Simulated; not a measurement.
**Sc: a listed cell, distorted in several ways**

Aim: see how energy, forces, stress and gap of Sc answer to random distortions, distortions that keep the symmetry, other functionals. Nothing is relaxed unless a step says so.

Computed with an electronic-structure code (DFT PBEsol, scalar-relativistic, plane waves, PAW, unless a step's input says otherwise).

### 1 The structure to begin with

It takes space group I4/mmm (No. 139, tetragonal). The conventional cell has a = 3.834 Å, b = 3.834 Å, c = 3.435 Å, α = 90.00°, β = 90.00°, γ = 90.00°. Around Sc (site symmetry 4/mmm) lie 10 Sc at 3.21 to 3.44 Å.

Coordinates:

```cif
data_structure
_symmetry_space_group_name_H-M 'I4/mmm'
_symmetry_Int_Tables_number 139
_cell_length_a 3.8344
_cell_length_b 3.8344
_cell_length_c 3.4352
_cell_angle_alpha 90.000
_cell_angle_beta 90.000
_cell_angle_gamma 90.000
_cell_volume 50.51
loop_
_atom_site_label
_atom_site_type_symbol
_atom_site_symmetry_multiplicity
_atom_site_Wyckoff_symbol
_atom_site_fract_x
_atom_site_fract_y
_atom_site_fract_z
_atom_site_occupancy
Sc1 Sc 2 a 0.00000 0.00000 0.00000 1
```

The structure comes from the Materials Project (structure only).

### 2 Functional and cell changed: PBE

The change: strain xx, yy, zz, yz, xz, xy = -0.8, -0.8, -0.8, +0.0, +0.0, +0.0 %.

The input, input.yaml:

```yaml
crystal:
  lattice:
    - [-1.9017719817, 1.9017719817, 1.7037762958]
    - [1.9017719817, -1.9017719817, 1.7037762958]
    - [1.9017719817, 1.9017719817, -1.7037762958]
  atoms:
    - { symbol: Sc, position: [0.0, 0.0, 0.0] }
basis:
  ecutwfc: 420
kpoints:
  mp_grid: { grid: [16, 16, 16] }
hamiltonian:
  xc: pbe
scf:
  occupations: { method: gaussian, width: 0.1 }
output:
  forces: true
  stress: true
  eigenvalues: true
  write_density: true
  write_potential: true
  elf: true
  volumetric_format: npy
```

On the command line:

```console
$ dft run input.yaml --threads 1 --pin off --max-ram 1331MiB --backend cpu --events-out ev --progress --plain --runs-dir out
```

Output:

```text
Warning: RAYON_NUM_THREADS=1 ignored (pool sized by the plan → 1); use --threads N
Engine: dft, x86_64-unknown-linux-gnu
Pseudopotentials: kind: paw
Pseudopotential: Sc, paw, valence charge 11, recommended cutoff 420 eV (normal), Sc.paw
Functional definition: PBE
  parameter kappa = 0.804
  parameter beta = 0.06672455060314922
  exchange = pbe_x(kappa = kappa, mu = beta*pi^2/3)
  correlation = pbe_c(beta = beta)
Crystal: 1 atoms, lattice volume = 24.648 Å³
Basis set: ecut = 420 eV, 513 PW (Γ), exchange–correlation on 48×48×48 points (8 copies of the dense FFT grid, shifted against one another)
Bands: 10, of which v1, the nominal top of the filled ones, is band 6 counted from 1 (5 counted from 0)
Symmetry: 16 space group operations
Space group: I4/mmm (ITA 139), of the structure as read, at distance tolerance 2.9e-5 Å
k-points: 349 of 4096
Non-local potential: Sc, projectors of the file, l = 0: 3, l = 1: 2, l = 2: 3, l = 3: 1
PAW form: soft (Blöchl's): semilocal exchange-correlation on the pseudo side does not see the compensation charge
PAW one-centre angular grid: Sc, 590 points (default); XC on 64 Gauss nodes
Initial density: superposition of atomic densities (neutral atoms: chi_scale 0, normalization atom), corrected by the library's trained network
Initial wavefunctions: pseudopotential atomic-orbital guess
Functional: x = pbe(κ = 0.804, μ = 0.2195149727645171), c = pbe(β = 0.06672455060314922)
SCF iter   1: F=—  HF=-2135.706696 eV  |F-HF|=—  |Δ(HF+E_count)|=         —  Δρ=1.69e-3  dr2=6.50e-4  ethr=1.77e-3  ⟨swp⟩=4.1  Hψ=17970  notcnv=0
preconditioner: auto → none  [metal: Δε(μ)=0.004 eV  Ē_g=3.838 eV  σ=0.100 eV  W_gap=0.02  n_scr=4 (ndim 8)  ℏωp=13.0 eV  f_vac=0.000  D(μ)=2.59/eV (n_scr^D=34)  sad-step TF]
SCF iter   2: F=—  HF=-2135.706302 eV  |F-HF|=—  |Δ(HF+E_count)|=   3.94e-4  Δρ=1.03e-3  dr2=2.67e-4  ethr=5.90e-6  ⟨swp⟩=1.4  Hψ=6702  notcnv=0
SCF iter   3: F=—  HF=-2135.706293 eV  |F-HF|=—  |Δ(HF+E_count)|=   8.69e-6  Δρ=1.83e-4  dr2=1.03e-5  ethr=2.42e-6  ⟨swp⟩=2.1  Hψ=4487  notcnv=0
SCF iter   4: F=—  HF=-2135.706292 eV  |F-HF|=—  |Δ(HF+E_count)|=   1.27e-6  Δρ=7.58e-5  dr2=1.52e-6  ethr=9.37e-8  ⟨swp⟩=2.3  Hψ=5233  notcnv=0
iter 5 did not close the SCF: its close was put off for the readings that it lacked (scf_convergence_deferred on its scf_iter line)
SCF iter   5: F=-2135.706291 eV  HF=-2135.706291 eV  |F-HF|=4.00e-9  |Δ(HF+E_count)|=   4.37e-7  Δρ=1.16e-5  dr2=2.01e-8  ethr=1.38e-8  ⟨swp⟩=2.7  Hψ=5473  notcnv=0
SCF iter   6: F=-2135.706291 eV  HF=-2135.706291 eV  |F-HF|=6.21e-10  |Δ(HF+E_count)|=   7.57e-9  Δρ=3.37e-6  dr2=1.51e-9  ethr=1.83e-10  ⟨swp⟩=4.5  Hψ=15760  notcnv=0
SCF 1 converged in 6 iterations: F = -2135.706291 eV  dr2 = 1.51e-9
SCF converged after 6 iterations
Free energy (F): -2135.706291 eV
Harris-Foulkes:  -2135.706291 eV  (|F-HF|=6.21e-10)
Internal energy: -2135.693274 eV  (E = F + TS)
E sigma→0 (E₀):  -2135.699783 eV
Entropy (-TS):   -0.013018 eV (-13.018 meV/atom)
Fermi energy:    9.366413 eV
--- Per-component energies (eV) ---
  E_band       = -169.043778
  E_kinetic    = 260.227865
  E_local      = -842.872764  (includes V_loc(G=0)·N_el)
  E_nonlocal   = 83.223682
  E_hartree    = 287.548853
  E_xc         = -104.014282
  E_vxc        = -128.720760  (∫ρ·V_xc dr)
  E_paw        = -955.464360  (= ΣΔE_a)
  E_vpaw       = -115.999861  (= ΣTr[D̂ρ^β])
  E_aug_tail   = 0.000010  (compensation charges beyond the density's cutoff)
  E_ewald      = -864.342278
  E_smearing   = -0.013018  (= −TS)
  E_closure    = 0.000000  (closes the sum)
  Σ components = -2135.706291   (vs F -2135.706291, Δ=0.00e0)
--- Forces (eV/Å), atoms counted from 1 ---
  atom   1  Sc    -0.00000000     0.00000000     0.00000000
  max |Σ_I F_I| component: 7.86e-32 eV/Å
--- Stress (GPa, compression-positive) ---
        0.099141      -0.000000       0.000000
       -0.000000       0.099141       0.000000
        0.000000       0.000000       1.156364
  P = ⅓ Tr σ = 0.4515 GPa (4.515 kbar)
--- Band table (eV; the first three rows and the last of 349) ---
  k-point 0: bands = ["-40.2089", "-18.6226", "-18.6226", "-18.5950", "4.1390", "10.4027", "11.1116", "11.1116", "11.7660", "12.5682"]
  k-point 1: bands = ["-40.2067", "-18.6380", "-18.6220", "-18.5989", "4.2358", "10.3974", "11.0740", "11.1816", "11.7079", "12.5527"]
  k-point 2: bands = ["-40.2004", "-18.6818", "-18.6203", "-18.6100", "4.5199", "10.3571", "10.9691", "11.3867", "11.5806", "12.5112"]
  k-point 348: bands = ["-40.1032", "-18.9183", "-18.9183", "-18.8104", "8.0376", "8.2658", "13.2034", "13.2034", "13.3430", "14.7177"]
```

Run time: 13 s. Hardware: 1 thread of an x86-64 CPU, shared host; peak memory 0.38 GiB.

Axes a, b and c in the maps are those of this run's conventional cell (a, b, c = 3.804, 3.804, 3.408 Å).

Density in a lattice plane of the grid's cell (edges 3.80 and 3.41 Å, at 0.000 of the third edge), which holds Sc.

Values in e/Å³, 10 rows by 12 columns:
```
6.38 4.85 1.86 0.33 0.14 0.12 0.12 0.12 0.14 0.32 1.86 4.86
2.35 1.60 0.57 0.18 0.12 0.12 0.11 0.12 0.12 0.18 0.57 1.59
0.38 0.29 0.17 0.12 0.12 0.11 0.11 0.11 0.12 0.12 0.17 0.29
0.14 0.14 0.12 0.12 0.12 0.12 0.12 0.12 0.12 0.12 0.12 0.14
0.13 0.12 0.12 0.12 0.12 0.12 0.12 0.12 0.12 0.12 0.12 0.12
0.14 0.14 0.12 0.12 0.12 0.12 0.12 0.12 0.12 0.12 0.12 0.14
0.38 0.29 0.17 0.12 0.12 0.11 0.11 0.11 0.12 0.12 0.17 0.29
2.35 1.59 0.57 0.18 0.12 0.12 0.11 0.12 0.12 0.18 0.57 1.60
6.38 4.86 1.86 0.32 0.14 0.12 0.12 0.12 0.14 0.33 1.86 4.85
7.43 6.52 2.88 0.46 0.16 0.12 0.12 0.12 0.16 0.46 2.88 6.52
```
Columns run along the first of these edges and rows up along the second, over one cell in 12 and 10 even steps from the bottom left corner. Atoms in the plane (fractional): Sc at (0.00, 0.00).

ELF in the same plane.

Ten even steps from '0' (0.00) to '9' (0.76):
```
236997312468886421379963
789985212468886421258998
999863112578887521136899
987521123678887632112578
432111135788888753111123
111112357888888875321111
222345678888888887654322
445567888888888888876554
566678888888888888887666
445567888888888888876554
222345678888888887654322
111112357888888875321111
432111135788888753111123
987521123678887632112578
999863112578887521136899
789985212468886421258998
236997312468886421379963
015898312368886321389851
```
Columns run along the first of these edges and rows up along the second, over one cell in 24 and 18 even steps from the bottom left corner. Atoms in the plane (fractional): Sc at (0.00, 0.00).

Both are smooth fields of the valence electrons: close to the nuclei they are not physical.

Outside the cores ELF peaks at 0.68 between the atoms, 2.0 Å from Sc.

### 3 A distortion that keeps the symmetry

What differs from the listed cell: strain xx, yy, zz, yz, xz, xy = +4.2, +4.2, +2.7, +0.0, +0.0, +0.0 %.

The input, input.yaml:

```yaml
crystal:
  lattice:
    - [-1.9977281163, 1.9977281163, 1.763978281]
    - [1.9977281163, -1.9977281163, 1.763978281]
    - [1.9977281163, 1.9977281163, -1.763978281]
  atoms:
    - { symbol: Sc, position: [0.0, 0.0, 0.0] }
basis:
  ecutwfc: 420
kpoints:
  mp_grid: { grid: [16, 16, 16] }
hamiltonian:
  xc: pbesol
scf:
  occupations: { method: gaussian, width: 0.1 }
output:
  forces: true
  stress: true
  eigenvalues: true
```

On the command line:

```console
$ dft run input.yaml --threads 1 --pin off --max-ram 1331MiB --backend cpu --events-out ev --progress --plain --runs-dir out
```

Output:

```text
Warning: RAYON_NUM_THREADS=1 ignored (pool sized by the plan → 1); use --threads N
Engine: dft, x86_64-unknown-linux-gnu
Pseudopotentials: kind: paw
Pseudopotential: Sc, paw, valence charge 11, recommended cutoff 420 eV (normal), Sc.paw
Functional definition: PBEsol
  exchange = pbesol_x
  correlation = pbesol_c
Crystal: 1 atoms, lattice volume = 28.160 Å³
Basis set: ecut = 420 eV, 537 PW (Γ), exchange–correlation on 48×48×48 points (8 copies of the dense FFT grid, shifted against one another)
Bands: 10, of which v1, the nominal top of the filled ones, is band 6 counted from 1 (5 counted from 0)
Symmetry: 16 space group operations
Space group: I4/mmm (ITA 139), of the structure as read, at distance tolerance 3.0e-5 Å
k-points: 349 of 4096
Non-local potential: Sc, projectors of the file, l = 0: 3, l = 1: 2, l = 2: 3, l = 3: 1
PAW form: soft (Blöchl's): semilocal exchange-correlation on the pseudo side does not see the compensation charge
PAW frozen core: Sc, regenerated for the run's functional, and the local potential with it (the file was generated under x = pbe(κ = 0.804, μ = 0.2195149727645171), c = pbe(β = 0.06672455060314922))
PAW one-centre angular grid: Sc, 590 points (default); XC on 64 Gauss nodes
Initial density: superposition of atomic densities (neutral atoms: chi_scale 0, normalization atom), corrected by the library's trained network
Initial wavefunctions: pseudopotential atomic-orbital guess
Functional: x = pbesol(κ = 0.804, μ = 0.12345679012345678), c = pbesol(β = 0.046)
SCF iter   1: F=—  HF=-2111.155537 eV  |F-HF|=—  |Δ(HF+E_count)|=         —  Δρ=3.99e-3  dr2=4.70e-3  ethr=1.77e-3  ⟨swp⟩=4.1  Hψ=17971  notcnv=0
preconditioner: auto → none  [metal: Δε(μ)=0.009 eV  Ē_g=3.448 eV  σ=0.100 eV  W_gap=0.05  n_scr=4 (ndim 8)  ℏωp=12.1 eV  f_vac=0.000  D(μ)=2.77/eV (n_scr^D=42)  sad-step TF]
SCF iter   2: F=—  HF=-2111.153770 eV  |F-HF|=—  |Δ(HF+E_count)|=   1.77e-3  Δρ=1.57e-3  dr2=7.47e-4  ethr=4.27e-5  ⟨swp⟩=1.3  Hψ=6492  notcnv=0  defer=14
SCF iter   3: F=—  HF=-2111.153565 eV  |F-HF|=—  |Δ(HF+E_count)|=   2.04e-4  Δρ=2.95e-4  dr2=1.12e-5  ethr=6.79e-6  ⟨swp⟩=2.6  Hψ=5173  notcnv=0  defer=14
SCF iter   4: F=—  HF=-2111.153569 eV  |F-HF|=—  |Δ(HF+E_count)|=   3.43e-6  Δρ=5.93e-5  dr2=4.70e-7  ethr=1.02e-7  ⟨swp⟩=2.2  Hψ=5428  notcnv=0  defer=14
iter 5 did not close the SCF: its close was put off for the readings that it lacked (scf_convergence_deferred on its scf_iter line)
SCF iter   5: F=-2111.153569 eV  HF=-2111.153569 eV  |F-HF|=1.54e-9  |Δ(HF+E_count)|=   1.95e-7  Δρ=5.80e-6  dr2=8.08e-9  ethr=4.28e-9  ⟨swp⟩=1.8  Hψ=3923  notcnv=0  defer=14
SCF iter   6: F=-2111.153569 eV  HF=-2111.153569 eV  |F-HF|=1.85e-10  |Δ(HF+E_count)|=   1.28e-9  Δρ=9.63e-7  dr2=3.23e-10  ethr=7.34e-11  ⟨swp⟩=2.6  Hψ=11109  notcnv=0
SCF 1 converged in 6 iterations: F = -2111.153569 eV  dr2 = 3.23e-10
SCF converged after 6 iterations
Free energy (F): -2111.153569 eV
Harris-Foulkes:  -2111.153569 eV  (|F-HF|=1.85e-10)
Internal energy: -2111.139358 eV  (E = F + TS)
E sigma→0 (E₀):  -2111.146464 eV
Entropy (-TS):   -0.014211 eV (-14.211 meV/atom)
Fermi energy:    7.817644 eV
--- Per-component energies (eV) ---
  E_band       = -187.464993
  E_kinetic    = 257.736365
  E_local      = -897.976416  (includes V_loc(G=0)·N_el)
  E_nonlocal   = 83.810545
  E_hartree    = 305.571376
  E_xc         = -101.988402
  E_vxc        = -126.730698  (∫ρ·V_xc dr)
  E_paw        = -931.716756  (= ΣΔE_a)
  E_vpaw       = -115.446982  (= ΣTr[D̂ρ^β])
  E_aug_tail   = 0.000010  (compensation charges beyond the density's cutoff)
  E_ewald      = -826.705106
  E_core_change = 0.129025  (= ΣΔE_core)
  E_smearing   = -0.014211  (= −TS)
  E_closure    = -0.000000  (closes the sum)
  Σ components = -2111.153569   (vs F -2111.153569, Δ=0.00e0)
--- Forces (eV/Å), atoms counted from 1 ---
  atom   1  Sc    -0.00000000     0.00000000     0.00000000
  max |Σ_I F_I| component: 4.93e-32 eV/Å
--- Stress (GPa, compression-positive) ---
       -7.300656       0.000000       0.000000
        0.000000      -7.300656       0.000000
       -0.000000      -0.000000      -6.337855
  P = ⅓ Tr σ = -6.9797 GPa (-69.797 kbar)
--- Band table (eV; the first three rows and the last of 349) ---
  k-point 0: bands = ["-41.8882", "-20.4491", "-20.4491", "-20.4194", "2.8662", "8.6821", "9.3707", "9.3707", "9.8545", "10.6081"]
  k-point 1: bands = ["-41.8869", "-20.4589", "-20.4487", "-20.4219", "2.9516", "8.6788", "9.3413", "9.4289", "9.8085", "10.5935"]
  k-point 2: bands = ["-41.8834", "-20.4867", "-20.4474", "-20.4290", "3.2033", "8.6500", "9.2591", "9.5993", "9.7049", "10.5538"]
  k-point 348: bands = ["-41.8279", "-20.6433", "-20.6433", "-20.5557", "6.7688", "6.9607", "11.0928", "11.0928", "11.2201", "12.3501"]
```

Run time: 10 s. Hardware: 1 thread of an x86-64 CPU, shared host; peak memory 0.4 GiB.

### 4 Random moves and strain, cell strained

The change: strain xx, yy, zz, yz, xz, xy = +1.8, -2.1, -0.4, -1.2, +1.4, +0.4 %.

The input, input.yaml:

```yaml
crystal:
  lattice:
    - [-1.9189805979, 1.8496994548, 1.6617208317]
    - [1.9673482984, -1.8892730279, 1.7598817526]
    - [1.9345866506, 1.9048790806, -1.7058932461]
  atoms:
    - { symbol: Sc, position: [0.0, 0.0, 0.0] }
basis:
  ecutwfc: 420
kpoints:
  mp_grid: { grid: [14, 14, 14] }
hamiltonian:
  xc: pbesol
scf:
  occupations: { method: gaussian, width: 0.1 }
output:
  forces: true
  stress: true
  eigenvalues: true
  populations: true
```

On the command line:

```console
$ dft run input.yaml --threads 1 --pin off --max-ram 1331MiB --backend cpu --events-out ev --progress --plain --runs-dir out
```

Output:

```text
Warning: RAYON_NUM_THREADS=1 ignored (pool sized by the plan → 1); use --threads N
Engine: dft, x86_64-unknown-linux-gnu
Pseudopotentials: kind: paw
Pseudopotential: Sc, paw, valence charge 11, recommended cutoff 420 eV (normal), Sc.paw
Functional definition: PBEsol
  exchange = pbesol_x
  correlation = pbesol_c
Crystal: 1 atoms, lattice volume = 25.055 Å³
Basis set: ecut = 420 eV, 501 PW (Γ), exchange–correlation on 48×48×48 points (8 copies of the dense FFT grid, shifted against one another)
Bands: 10, of which v1, the nominal top of the filled ones, is band 6 counted from 1 (5 counted from 0)
Symmetry: 2 space group operations
Space group: P-1 (ITA 2), of the structure as read, at distance tolerance 2.9e-5 Å
k-points: 1376 of 2744
Non-local potential: Sc, projectors of the file, l = 0: 3, l = 1: 2, l = 2: 3, l = 3: 1
PAW form: soft (Blöchl's): semilocal exchange-correlation on the pseudo side does not see the compensation charge
PAW frozen core: Sc, regenerated for the run's functional, and the local potential with it (the file was generated under x = pbe(κ = 0.804, μ = 0.2195149727645171), c = pbe(β = 0.06672455060314922))
PAW one-centre angular grid: Sc, 590 points (default); XC on 64 Gauss nodes
Initial density: superposition of atomic densities (neutral atoms: chi_scale 0, normalization atom), corrected by the library's trained network
Initial wavefunctions: pseudopotential atomic-orbital guess
Functional: x = pbesol(κ = 0.804, μ = 0.12345679012345678), c = pbesol(β = 0.046)
SCF iter   1: F=—  HF=-2111.252138 eV  |F-HF|=—  |Δ(HF+E_count)|=         —  Δρ=4.11e-3  dr2=4.23e-3  ethr=1.77e-3  ⟨swp⟩=4.1  Hψ=71266  notcnv=0
preconditioner: auto → none  [metal: Δε(μ)=0.000 eV  Ē_g=3.820 eV  σ=0.100 eV  W_gap=0.00  n_scr=4 (ndim 8)  ℏωp=12.8 eV  f_vac=0.000  D(μ)=2.56/eV (n_scr^D=36)  sad-step TF]
SCF iter   2: F=—  HF=-2111.250430 eV  |F-HF|=—  |Δ(HF+E_count)|=   1.71e-3  Δρ=1.60e-3  dr2=6.65e-4  ethr=3.85e-5  ⟨swp⟩=1.3  Hψ=25877  notcnv=0  defer=43
SCF iter   3: F=—  HF=-2111.250252 eV  |F-HF|=—  |Δ(HF+E_count)|=   1.78e-4  Δρ=3.05e-4  dr2=1.29e-5  ethr=6.04e-6  ⟨swp⟩=2.7  Hψ=21746  notcnv=0  defer=43
SCF iter   4: F=—  HF=-2111.250256 eV  |F-HF|=—  |Δ(HF+E_count)|=   3.79e-6  Δρ=6.21e-5  dr2=6.18e-7  ethr=1.17e-7  ⟨swp⟩=2.2  Hψ=19935  notcnv=0  defer=43
iter 5 did not close the SCF: its close was put off for the readings that it lacked (scf_convergence_deferred on its scf_iter line)
SCF iter   5: F=-2111.250256 eV  HF=-2111.250256 eV  |F-HF|=7.05e-10  |Δ(HF+E_count)|=   8.52e-8  Δρ=5.54e-6  dr2=3.80e-9  ethr=5.62e-9  ⟨swp⟩=2.0  Hψ=16954  notcnv=0  defer=43
SCF iter   6: F=-2111.250256 eV  HF=-2111.250256 eV  |F-HF|=8.23e-11  |Δ(HF+E_count)|=   1.24e-9  Δρ=8.40e-7  dr2=1.54e-10  ethr=3.46e-11  ⟨swp⟩=2.3  Hψ=43258  notcnv=0
SCF 1 converged in 6 iterations: F = -2111.250256 eV  dr2 = 1.54e-10
SCF converged after 6 iterations
Free energy (F): -2111.250256 eV
Harris-Foulkes:  -2111.250256 eV  (|F-HF|=8.23e-11)
Internal energy: -2111.237275 eV  (E = F + TS)
E sigma→0 (E₀):  -2111.243765 eV
Entropy (-TS):   -0.012981 eV (-12.981 meV/atom)
Fermi energy:    9.066461 eV
--- Per-component energies (eV) ---
  E_band       = -171.368776
  E_kinetic    = 259.607533
  E_local      = -850.318882  (includes V_loc(G=0)·N_el)
  E_nonlocal   = 84.264764
  E_hartree    = 289.315688
  E_xc         = -102.735145
  E_vxc        = -127.736233  (∫ρ·V_xc dr)
  E_paw        = -931.965462  (= ΣΔE_a)
  E_vpaw       = -115.816980  (= ΣTr[D̂ρ^β])
  E_aug_tail   = 0.000010  (compensation charges beyond the density's cutoff)
  E_ewald      = -859.534806
  E_core_change = 0.129025  (= ΣΔE_core)
  E_smearing   = -0.012981  (= −TS)
  E_closure    = 0.000000  (closes the sum)
  Σ components = -2111.250256   (vs F -2111.250256, Δ=0.00e0)
--- Forces (eV/Å), atoms counted from 1 ---
  atom   1  Sc     0.00000000     0.00000000     0.00000000
  max |Σ_I F_I| component: 0.00e0 eV/Å
--- Stress (GPa, compression-positive) ---
       -1.962568      -0.286932      -0.836616
       -0.286932      -3.638155       0.631658
       -0.836616       0.631658      -2.095723
  P = ⅓ Tr σ = -2.5655 GPa (-25.655 kbar)
--- Band table (eV; the first three rows and the last of 1376) ---
  k-point 0: bands = ["-40.3235", "-18.8360", "-18.8300", "-18.8080", "3.8730", "10.0539", "10.6984", "10.8951", "11.4519", "12.2596"]
  k-point 1: bands = ["-40.3208", "-18.8539", "-18.8304", "-18.8127", "3.9963", "10.0445", "10.6839", "10.9441", "11.3907", "12.2399"]
  k-point 2: bands = ["-40.3134", "-18.9064", "-18.8296", "-18.8249", "4.3562", "9.9826", "10.5633", "11.1723", "11.2745", "12.1903"]
  k-point 1375: bands = ["-40.2220", "-19.1456", "-19.1043", "-19.0058", "7.7812", "8.0272", "12.7884", "12.8482", "13.0667", "13.8966"]
--- Löwdin populations: 1 site ---
  site symbol       q [e]
     0     Sc     10.8491
  spilling = 0.013721 (of n_electrons = 11.000000)
```

It took 50 s on 1 thread of an x86-64 CPU, shared host; peak memory 0.63 GiB.

Site by site:

```csv
atom,Löwdin electrons
Sc1,10.85
```

The Löwdin counts miss 0.15 of the 11 electrons, which the atomic orbitals do not span, so they are no charges.

### 5 Summary of results

| step | case | energy (meV/atom) | pressure (GPa) | largest force (eV/Å) | gap on the mesh (eV) |
| --- | --- | --- | --- | --- | --- |
| 2 | functional and cell changed: PBE | n/a | 0.5 | 0.00 | 0.00 |
| 3 | a distortion that keeps the symmetry | +0.0 | -7.0 | 0.00 | 0.00 |
| 4 | random moves and strain, cell strained | -97.3* | -2.6 | 0.00 | 0.00 |

Energies are counted from step 3, with the smearing taken to zero; a star marks another k mesh, which can shift energies by itself, so starred rows don't rank against the others. Other atoms or functionals have another zero of energy (n/a). A gap of 0.00 means none on the mesh at this level.

What this shows: With one atom in the cell, moving it shifts the whole crystal, so no force arises from that. The distorted cells of the listed formula and level show no gap on the mesh.
